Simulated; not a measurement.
# C2H5BF radical: one molecule under many settings, part 2 of 2

Gaussian basis; the settings change from run to run.

## Step 6: HSE06/def2-mTZVPP

This run has atoms shaken by 0.15 Å, a grid of angular degree 23.

Contents of in.yaml:

```yaml
crystal:
  periodic: [false, false, false]
  atoms:
    - {symbol: C, position_ang: [-0.529274, 1.189972, -0.567813]}
    - {symbol: B, position_ang: [0.547962, -0.257970, -0.722863]}
    - {symbol: C, position_ang: [0.264180, -1.103659, 1.109013]}
    - {symbol: F, position_ang: [0.822665, -0.465466, -1.695955]}
    - {symbol: H, position_ang: [-0.866117, 1.596247, -1.726555]}
    - {symbol: H, position_ang: [-0.952981, 1.779566, -0.127821]}
    - {symbol: H, position_ang: [-0.417222, -0.243038, 1.591119]}
    - {symbol: H, position_ang: [1.558862, -0.769975, 1.163213]}
    - {symbol: H, position_ang: [0.077212, -1.760552, 1.341400]}
basis:
  gaussian: {orbitals: def2-mTZVPP, final_grid: {core_spheres: 8, valence_spheres: 7, degree: 23}}
magnetization: {spin_polarized: true, initial_magnetization: 1}
hamiltonian: {xc: {name: HSE06}}
output: {forces: true}
```

Started as:

```
$ dft run in.yaml --threads 4 --pin off --events-out ev --progress --plain --max-ram 10444MiB
```

The program printed:

```text
Functional definition: HSE06
  name "HSE06"
  cite "Heyd, Scuseria & Ernzerhof, J. Chem. Phys. 118, 8207 (2003) doi:10.1063/1.1564060"
  cite "Krukau, Vydrov, Izmaylov & Scuseria, J. Chem. Phys. 125, 224106 (2006) doi:10.1063/1.2404663"
  cite "Heyd & Scuseria, J. Chem. Phys. 120, 7274 (2004) doi:10.1063/1.1668634"
  cite "Ernzerhof & Perdew, J. Chem. Phys. 109, 3313 (1998) doi:10.1063/1.476928"
  cite "Perdew, Burke & Ernzerhof, Phys. Rev. Lett. 77, 3865 (1996) doi:10.1103/PhysRevLett.77.3865"
  parent pbe
  parameter a = 0.25
  parameter omega = 0.11/bohr
  # The whole range is PBE's own exchange, as in plane waves. The composition of these papers is wPBEh.
  exchange = pbe_x - a*pbe_x_sr(omega) + a*exact_x_sr(omega)
  correlation = pbe_c
973 factors; integrals over basis functions are off by at most 1.2e-3 eV
83 factors; integrals over basis functions are off by at most 3.6e-7 eV
mean field evaluation 1: about -5519.0758 eV, gradient 4.9e1 eV
mean field evaluation 2: about -5509.2352 eV, gradient 5.8e1 eV
mean field evaluation 4: about -5529.8961 eV, gradient 4.4e0 eV
mean field evaluation 8: about -5529.9773 eV, gradient 8.6e-2 eV
mean field evaluation 16: about -5529.9774 eV, gradient 2.7e-4 eV
mean field -5529.97741756 eV, -203.2229217421 hartree, gradient 6.3e-5 eV, S^2 0.755778; 0 other end points of the search recorded, 0 dependent functions left out
the calculation of the forces begins
reference -5529.97745789 eV, -203.2229232242 hartree; 16, 15 occupied and 90, 91 virtual orbitals, 973 factors
Total energy: -5529.97745789 eV, -203.2229232242 hartree
Atom 0 at    -0.529274     1.189972    -0.567813 Å, force     9.264672   -11.941996   -13.957425 eV/Å
Atom 1 at     0.547962    -0.257970    -0.722863 Å, force   -13.869695     8.198238    32.758914 eV/Å
Atom 2 at     0.264180    -1.103659     1.109013 Å, force    13.793373    43.007804   -15.325013 eV/Å
Atom 3 at     0.822665    -0.465466    -1.695955 Å, force     9.690465    -7.372048   -29.261797 eV/Å
Atom 4 at    -0.866117     1.596247    -1.726555 Å, force     1.149579    -1.479036     2.637332 eV/Å
Atom 5 at    -0.952981     1.779566    -0.127821 Å, force    -8.096338    11.353547    10.645555 eV/Å
Atom 6 at    -0.417222    -0.243038     1.591119 Å, force     2.013653    -1.938385    -1.173582 eV/Å
Atom 7 at     1.558862    -0.769975     1.163213 Å, force    -3.899756    -1.221020     1.037220 eV/Å
Atom 8 at     0.077212    -1.760552     1.341400 Å, force   -10.045955   -38.607105    12.638797 eV/Å
Dipole moment:     0.167483    -0.042960    -0.204800 e Å
```

Run time: 1 s. Hardware: 4 threads of Arm Neoverse V2, shared host.

Largest force 47.695 eV/Å, dipole 1.29 D, ⟨S²⟩ 0.756.

## Step 7: B97/cc-pVTZ-DK

Set apart from the defaults: atoms shaken by 0.15 Å, relativity set to scalar, the search for lower states set to light.

Contents of in.yaml:

```yaml
crystal:
  periodic: [false, false, false]
  atoms:
    - {symbol: C, position_ang: [-0.719823, 0.967118, -0.746794]}
    - {symbol: B, position_ang: [0.309757, 0.156166, -0.410748]}
    - {symbol: C, position_ang: [0.120821, -0.698683, 0.889045]}
    - {symbol: F, position_ang: [0.668401, -0.633983, -1.574157]}
    - {symbol: H, position_ang: [-0.621936, 1.502988, -1.995542]}
    - {symbol: H, position_ang: [-1.135761, 1.812044, -0.002398]}
    - {symbol: H, position_ang: [-0.148576, -0.272877, 1.649068]}
    - {symbol: H, position_ang: [1.420757, -0.683575, 1.153540]}
    - {symbol: H, position_ang: [0.142778, -1.763808, 1.202562]}
basis:
  gaussian: {orbitals: cc-pVTZ-DK}
magnetization: {spin_polarized: true, initial_magnetization: 1}
hamiltonian: {xc: {name: B97}, pseudopotentials: {relativity: scalar}}
scf: {lower_state_search: light}
output: {forces: true}
```

The command is unchanged.

The program printed, cut to the lines that bear on the results:

```text
Functional definition: B97
  name "B97"
  cite "Becke, J. Chem. Phys. 107, 8554 (1997) doi:10.1063/1.475007"
[...]
      + integral(e_c_pw_opposite_spin*poly(b97_u_opposite, cos0, cos1, cos2))
989 factors; their error is unknown
[...]
mean field -5548.08991663 eV, -203.8885438056 hartree, gradient 2.7e-5 eV, S^2 0.754550; 0 other end points of the search recorded, 0 dependent functions left out
[...]
reference -5548.08994096 eV, -203.8885446997 hartree; 16, 15 occupied and 174, 175 virtual orbitals, 989 factors
Total energy: -5548.08994096 eV, -203.8885446997 hartree
Relativity: scalar
Atom 0 at    -0.719823     0.967118    -0.746794 Å, force    -4.129396    10.974924    -3.666569 eV/Å
Atom 1 at     0.309757     0.156166    -0.410748 Å, force     2.012978    -9.247451    -0.779833 eV/Å
Atom 2 at     0.120821    -0.698683     0.889045 Å, force     8.351611    -4.545395    -5.471125 eV/Å
Atom 3 at     0.668401    -0.633983    -1.574157 Å, force     1.019165     1.259529     1.705122 eV/Å
Atom 4 at    -0.621936     1.502988    -1.995542 Å, force    -0.900400    -1.892131     3.768077 eV/Å
Atom 5 at    -1.135761     1.812044    -0.002398 Å, force     0.330451    -2.189962    -1.700666 eV/Å
Atom 6 at    -0.148576    -0.272877     1.649068 Å, force    -3.575595     5.280719     8.167364 eV/Å
Atom 7 at     1.420757    -0.683575     1.153540 Å, force    -2.498987     0.301635    -0.470314 eV/Å
Atom 8 at     0.142778    -1.763808     1.202562 Å, force    -0.609826     0.058131    -1.552055 eV/Å
Dipole moment:    -0.017381     0.286639     0.408386 e Å
```

It took 4.3 s on 4 threads of Arm Neoverse V2, shared host; peak memory 0.5 GiB.

Largest force 12.286 eV/Å, dipole 2.40 D, ⟨S²⟩ 0.755.

## Step 8: PBEsol/def2-mTZVPP

This run has density fitting with cc-pVTZ-jkfit, a grid of angular degree 23, high accuracy.

Contents of in.yaml:

```yaml
crystal:
  periodic: [false, false, false]
  atoms:
    - {symbol: C, position_ang: [-0.604479, 1.145499, -0.833749]}
    - {symbol: B, position_ang: [0.201742, -0.115374, -0.492177]}
    - {symbol: C, position_ang: [0.324116, -0.765418, 0.923930]}
    - {symbol: F, position_ang: [0.859077, -0.705397, -1.502308]}
    - {symbol: H, position_ang: [-0.647960, 1.550309, -1.840976]}
    - {symbol: H, position_ang: [-1.171313, 1.698053, -0.091209]}
    - {symbol: H, position_ang: [-0.250231, -0.253848, 1.697020]}
    - {symbol: H, position_ang: [1.374865, -0.788019, 1.234420]}
    - {symbol: H, position_ang: [0.002781, -1.812107, 0.887951]}
basis:
  gaussian: {orbitals: def2-mTZVPP, fitting: {mean_field: cc-pVTZ-jkfit}, final_grid: {core_spheres: 8, valence_spheres: 7, degree: 23}}
magnetization: {spin_polarized: true, initial_magnetization: 1}
hamiltonian: {xc: {name: PBEsol}}
accuracy: high
```

The command is unchanged.

The program printed:

```text
Functional definition: PBEsol
  name "PBEsol"
  cite "Perdew et al., Phys. Rev. Lett. 100, 136406 (2008) doi:10.1103/PhysRevLett.100.136406"
  cite "Perdew, Burke & Ernzerhof, Phys. Rev. Lett. 77, 3865 (1996) doi:10.1103/PhysRevLett.77.3865"
  parent pbesol
  exchange = pbesol_x
  correlation = pbesol_c
466 factors; integrals over basis functions are off by at most 2.5e-1 eV
mean field evaluation 1: about -5513.1607 eV, gradient 4.7e1 eV
mean field evaluation 2: about -5504.7143 eV, gradient 6.0e1 eV
mean field evaluation 4: about -5523.1913 eV, gradient 2.4e0 eV
mean field evaluation 8: about -5523.2155 eV, gradient 7.0e-2 eV
mean field evaluation 16: about -5523.2155 eV, gradient 2.6e-6 eV
mean field -5523.21551660 eV, -202.9744264652 hartree, gradient 3.0e-8 eV, S^2 0.752170; 0 other end points of the search recorded, 0 dependent functions left out
reference -5523.21552044 eV, -202.9744266062 hartree; 16, 15 occupied and 90, 91 virtual orbitals, 466 factors
Total energy: -5523.21552044 eV, -202.9744266062 hartree
```

Run time: 0.5 s. Hardware: 4 threads of Arm Neoverse V2, shared host.

⟨S²⟩ 0.752.

## Step 9: BHLYP/cc-pVDZ

Set apart from the defaults: a point charge of 2.00 e beside it, relativity set to none.

Changes to in.yaml since step 8:

```diff
@@ -13,5 +13,4 @@
 basis:
-  gaussian: {orbitals: def2-mTZVPP, fitting: {mean_field: cc-pVTZ-jkfit}, final_grid: {core_spheres: 8, valence_spheres: 7, degree: 23}}
+  gaussian: {orbitals: cc-pVDZ, point_charges: [{charge: 2.00, position_ang: [4.179, -0.374, 0.788]}]}
 magnetization: {spin_polarized: true, initial_magnetization: 1}
-hamiltonian: {xc: {name: PBEsol}}
-accuracy: high
+hamiltonian: {xc: {name: BHLYP}, pseudopotentials: {relativity: none}}
```

The command is unchanged.

The program printed:

```text
Functional definition: BHLYP
  name "BHLYP"
  cite "Becke, J. Chem. Phys. 98, 1372 (1993) doi:10.1063/1.464304"
  cite "Becke, Phys. Rev. A 38, 3098 (1988) doi:10.1103/PhysRevA.38.3098"
  cite "Lee, Yang & Parr, Phys. Rev. B 37, 785 (1988) doi:10.1103/PhysRevB.37.785"
  parameter a = 0.5
  exchange = (1 - a)*b88_x + a*exact_x
  correlation = lyp_c
736 factors; integrals over basis functions are off by at most 1.3e-3 eV
mean field evaluation 1: about -5543.6640 eV, gradient 2.9e1 eV
mean field evaluation 2: about -5545.2830 eV, gradient 2.2e1 eV
mean field evaluation 4: about -5547.3173 eV, gradient 1.1e0 eV
mean field evaluation 8: about -5547.4083 eV, gradient 5.1e-2 eV
mean field evaluation 16: about -5547.4083 eV, gradient 7.6e-5 eV
mean field -5547.40832994 eV, -203.8634959568 hartree, gradient 7.6e-5 eV, S^2 0.752995; 0 other end points of the search recorded, 0 dependent functions left out
reference -5547.40848942 eV, -203.8635018178 hartree; 16, 15 occupied and 65, 66 virtual orbitals, 736 factors
Total energy: -5547.40848942 eV, -203.8635018178 hartree
```

It took 0.8 s on 4 threads of Arm Neoverse V2, shared host.

⟨S²⟩ 0.753.

## Step 10: revPBE/cc-pVTZ

Options: restricted open-shell orbitals, a point charge of 1.00 e beside it, high accuracy.

Changes to in.yaml since step 9:

```diff
@@ -13,4 +13,5 @@
 basis:
-  gaussian: {orbitals: cc-pVDZ, point_charges: [{charge: 2.00, position_ang: [4.179, -0.374, 0.788]}]}
-magnetization: {spin_polarized: true, initial_magnetization: 1}
-hamiltonian: {xc: {name: BHLYP}, pseudopotentials: {relativity: none}}
+  gaussian: {orbitals: cc-pVTZ, point_charges: [{charge: 1.00, position_ang: [5.610, -0.152, 0.433]}]}
+magnetization: {spin_polarized: false, initial_magnetization: 1}
+hamiltonian: {xc: {name: revPBE}}
+accuracy: high
```

Same command.

The program printed:

```text
Functional definition: revPBE
  name "revPBE"
  cite "Zhang & Yang, Phys. Rev. Lett. 80, 890 (1998) doi:10.1103/PhysRevLett.80.890"
  cite "Perdew, Burke & Ernzerhof, Phys. Rev. Lett. 77, 3865 (1996) doi:10.1103/PhysRevLett.77.3865"
  parameter kappa = 1.245
  parameter beta = 0.06672455060314922
  exchange = pbe_x(kappa = kappa, mu = beta*pi^2/3)
  correlation = pbe_c(beta = beta)
3376 factors; integrals over basis functions are off by at most 3.5e-9 eV
mean field evaluation 1: about -5539.1658 eV, gradient 6.8e1 eV
mean field evaluation 2: about -5539.1584 eV, gradient 6.8e1 eV
mean field evaluation 4: about -5549.3599 eV, gradient 5.6e0 eV
mean field evaluation 8: about -5549.4437 eV, gradient 6.5e-1 eV
mean field evaluation 16: about -5549.4447 eV, gradient 7.1e-5 eV
mean field -5549.44466030 eV, -203.9383297172 hartree, gradient 2.2e-8 eV, S^2 0.750000; 0 other end points of the search recorded, 0 dependent functions left out
reference -5549.44466497 eV, -203.9383298891 hartree; 16, 15 occupied and 174, 175 virtual orbitals, 3376 factors
Total energy: -5549.44466497 eV, -203.9383298891 hartree
```

It took 6 s on 4 threads of Arm Neoverse V2, shared host; peak memory 0.93 GiB.

## Step 11: The runs in one table

```csv
level,charge,multiplicity,geometry,functions,energy (eV),time
revPBE/def2-mTZVP,0,4,shaken,91,-5539.008,6 s
BHLYP/pcseg-2,0,2,relaxed,190,-5548.909,4.7 s
revPBE/x2c-TZVPPall,0,2,shaken,194,-5552.627,8 s
B3LYP5/aug-pcseg-2,-1,1,shaken,299,-5544.501,2.2 s
HSE06/def2-mTZVPP,0,2,shaken,106,-5529.977,1 s
B97/cc-pVTZ-DK,0,2,shaken,190,-5548.090,4.3 s
PBEsol/def2-mTZVPP,0,2,relaxed,106,-5523.216,0.5 s
BHLYP/cc-pVDZ,0,2,"relaxed, point charge",81,-5547.408,0.8 s
revPBE/cc-pVTZ,0,2,"relaxed, point charge",190,-5549.445,6 s
```

## Step 12: Results

What follows sums up all 2 parts.

| quantity | value |
| --- | --- |
| runs | 9 |
| quickest | PBEsol/def2-mTZVPP, 0.5 s |
| slowest | revPBE/x2c-TZVPPall, 8 s |
| spread of total energies, same state and geometry | 25.7 eV |

In words: Run time spans a factor of 16, from PBEsol/def2-mTZVPP to revPBE/x2c-TZVPPall. The jobs differ in tasks and options as well as level. Total energies at one charge and spin differ by 26 eV between levels, so only differences within one level mean anything. At the PBE0-D4/def2-TZVP geometry and in the same state, runs without warnings or point charges leave forces up to 0.42 eV/Å (BHLYP/pcseg-2), against 47.7 eV/Å where the atoms were moved.
